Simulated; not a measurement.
# Molecular dynamics of K7Hf8O24, charge -1

Input:

```yaml
crystal:
  lattice:
    - [8.439467, 0.0, 0.0]
    - [0.0, 8.439467, 0.0]
    - [0.0, 0.0, 8.439467]
  atoms:
    - { symbol: K, position: [0.25, 0.25, 0.25] }
    - { symbol: Hf, position: [0.0, 0.0, 0.0] }
    - { symbol: O, position: [0.25, 0.0, 0.0] }
    - { symbol: O, position: [0.0, 0.25, 0.0] }
    - { symbol: O, position: [0.0, 0.0, 0.25] }
    - { symbol: Hf, position: [0.0, 0.0, 0.5] }
    - { symbol: O, position: [0.25, 0.0, 0.5] }
    - { symbol: O, position: [0.0, 0.25, 0.5] }
    - { symbol: O, position: [0.0, 0.0, 0.75] }
    - { symbol: K, position: [0.25, 0.75, 0.25] }
    - { symbol: Hf, position: [0.0, 0.5, 0.0] }
    - { symbol: O, position: [0.25, 0.5, 0.0] }
    - { symbol: O, position: [0.0, 0.75, 0.0] }
    - { symbol: O, position: [0.0, 0.5, 0.25] }
    - { symbol: K, position: [0.25, 0.75, 0.75] }
    - { symbol: Hf, position: [0.0, 0.5, 0.5] }
    - { symbol: O, position: [0.25, 0.5, 0.5] }
    - { symbol: O, position: [0.0, 0.75, 0.5] }
    - { symbol: O, position: [0.0, 0.5, 0.75] }
    - { symbol: K, position: [0.75, 0.25, 0.25] }
    - { symbol: Hf, position: [0.5, 0.0, 0.0] }
    - { symbol: O, position: [0.75, 0.0, 0.0] }
    - { symbol: O, position: [0.5, 0.25, 0.0] }
    - { symbol: O, position: [0.5, 0.0, 0.25] }
    - { symbol: K, position: [0.75, 0.25, 0.75] }
    - { symbol: Hf, position: [0.5, 0.0, 0.5] }
    - { symbol: O, position: [0.75, 0.0, 0.5] }
    - { symbol: O, position: [0.5, 0.25, 0.5] }
    - { symbol: O, position: [0.5, 0.0, 0.75] }
    - { symbol: K, position: [0.75, 0.75, 0.25] }
    - { symbol: Hf, position: [0.5, 0.5, 0.0] }
    - { symbol: O, position: [0.75, 0.5, 0.0] }
    - { symbol: O, position: [0.5, 0.75, 0.0] }
    - { symbol: O, position: [0.5, 0.5, 0.25] }
    - { symbol: K, position: [0.75, 0.75, 0.75] }
    - { symbol: Hf, position: [0.5, 0.5, 0.5] }
    - { symbol: O, position: [0.75, 0.5, 0.5] }
    - { symbol: O, position: [0.5, 0.75, 0.5] }
    - { symbol: O, position: [0.5, 0.5, 0.75] }
total_charge: -1
basis:
  ecutwfc: 420.0
kpoints:
  mp_grid: { grid: [1, 1, 1] }
hamiltonian:
  xc: lda
scf:
  occupations: { method: fermi_dirac, width: 0.05 }
  lower_state_search: "off"
md:
  timestep: 1
  n_steps: 230
  ensemble: nvt_langevin
  temperature: 1500.0
  initial_velocities: maxwell_boltzmann
  seed: 112423
  friction: 0.01
```

Command:

```bash
$ dft run input.yaml --threads 2 --pin off --max-ram 5120MiB --backend cpu --events-out ev --progress --plain --runs-dir out
```

It starts from an unrelaxed structure (largest force component 0.35 eV/Å).

Output, in part (step lines):

```
md step     0: t =     0.00 fs  T =  1461.5 K  F+E_penalty+E_count = -147638.79701597 eV  E_kin = 7.367820 eV  (11 SCF iters)
md step     1: t =     1.00 fs  T =  1467.3 K  F+E_penalty+E_count = -147638.78956124 eV  E_kin = 7.396796 eV  (16 SCF iters)
md step     2: t =     2.00 fs  T =  1432.0 K  F+E_penalty+E_count = -147638.75665905 eV  E_kin = 7.219038 eV  (16 SCF iters)
md step     3: t =     3.00 fs  T =  1484.2 K  F+E_penalty+E_count = -147638.69811660 eV  E_kin = 7.481961 eV  (16 SCF iters)
md step     4: t =     4.00 fs  T =  1451.3 K  F+E_penalty+E_count = -147638.61593579 eV  E_kin = 7.316220 eV  (16 SCF iters)
md step     5: t =     5.00 fs  T =  1420.8 K  F+E_penalty+E_count = -147638.51164598 eV  E_kin = 7.162205 eV  (11 SCF iters)
md step     6: t =     6.00 fs  T =  1398.1 K  F+E_penalty+E_count = -147638.38752858 eV  E_kin = 7.047923 eV  (12 SCF iters)
md step     7: t =     7.00 fs  T =  1388.7 K  F+E_penalty+E_count = -147638.24845652 eV  E_kin = 7.000399 eV  (12 SCF iters)
[... lines left out ...]
```

The steps, from the saved trajectory:

| time (fs) | T (K) | potential energy less start (eV) |
| --- | --- | --- |
| 0 | 1462 | 0.000 |
| 7 | 1389 | 0.549 |
| 14 | 1125 | 1.663 |
| 21 | 973 | 2.484 |
| 28 | 843 | 3.206 |
| 35 | 872 | 3.600 |
| 42 | 1004 | 3.875 |
| 49 | 923 | 4.259 |
| 56 | 981 | 4.399 |
| 63 | 1147 | 4.423 |
| 70 | 1044 | 4.619 |
| 77 | 1180 | 4.889 |
| 84 | 1227 | 4.683 |
| 91 | 1203 | 4.463 |
| 98 | 1235 | 4.450 |
| 105 | 1251 | 4.718 |
| 112 | 1269 | 5.382 |
| 119 | 1225 | 5.693 |
| 126 | 1027 | 5.795 |
| 133 | 1181 | 5.196 |
| 140 | 1185 | 4.757 |
| 147 | 1447 | 3.947 |
| 154 | 1558 | 3.214 |
| 161 | 1333 | 3.082 |
| 168 | 1334 | 2.979 |
| 175 | 1202 | 3.372 |
| 182 | 1125 | 4.038 |
| 189 | 1112 | 3.645 |
| 196 | 946 | 3.977 |
| 203 | 1014 | 4.411 |
| 210 | 1209 | 3.862 |
| 217 | 1240 | 3.975 |
| 224 | 1025 | 4.889 |

The run went to its last step. The mean temperature of the second half is 20 % below the set value. A run of 0.23 ps of so small a system gives no equilibrium averages. Limits of this set-up: coarse k mesh, no spin, though dangling bonds at a vacancy may carry it, a small cell, in which the defect meets its images, a typed lattice constant that wasn't relaxed here, charged cell in a uniform background, uncorrected.

Mean squared displacements from the first frame to the last, about the centre of mass: K 0.12 Å², Hf 0.06 Å², O 0.09 Å².

Last frame:

```xyz
39
Lattice="8.4395 0.0000 0.0000 0.0000 8.4395 0.0000 0.0000 0.0000 8.4395" Properties=species:S:1:pos:R:3
K 2.085 2.242 2.046
Hf 0.318 0.436 -0.053
O 2.212 0.184 -0.155
O -0.057 2.256 0.284
O 0.063 -0.033 2.090
Hf -0.077 0.110 4.065
O 1.954 -0.415 3.722
O -0.003 2.182 4.440
O 0.173 0.194 6.450
K 1.958 6.035 2.179
Hf -0.074 4.338 0.147
O 2.020 4.477 0.138
O 0.002 6.386 -0.131
O -0.086 4.567 2.352
K 2.245 6.277 6.363
Hf 0.124 4.578 4.259
O 2.111 4.374 4.272
O -0.194 6.372 4.567
O -0.325 4.386 6.424
K 6.293 2.188 2.596
Hf 4.306 0.031 -0.063
O 6.442 -0.028 0.475
O 4.061 2.368 -0.252
O 4.252 0.326 1.966
K 6.328 2.150 6.322
Hf 3.895 0.062 4.314
O 6.189 0.049 3.998
O 4.302 2.240 3.970
O 4.205 -0.030 6.251
K 6.030 6.139 2.415
Hf 4.208 4.410 -0.067
O 6.372 3.962 0.005
O 4.079 6.375 -0.154
O 4.346 4.437 2.076
K 6.513 6.617 6.408
Hf 4.307 4.244 4.073
O 6.298 4.426 4.314
O 4.318 6.494 4.420
O 4.350 4.359 6.248
```

Time of the run: 16 min on 2 threads of Intel(R) Xeon(R) Platinum 8488C (Sapphire Rapids) (shared host), peak memory 0.87 GiB.
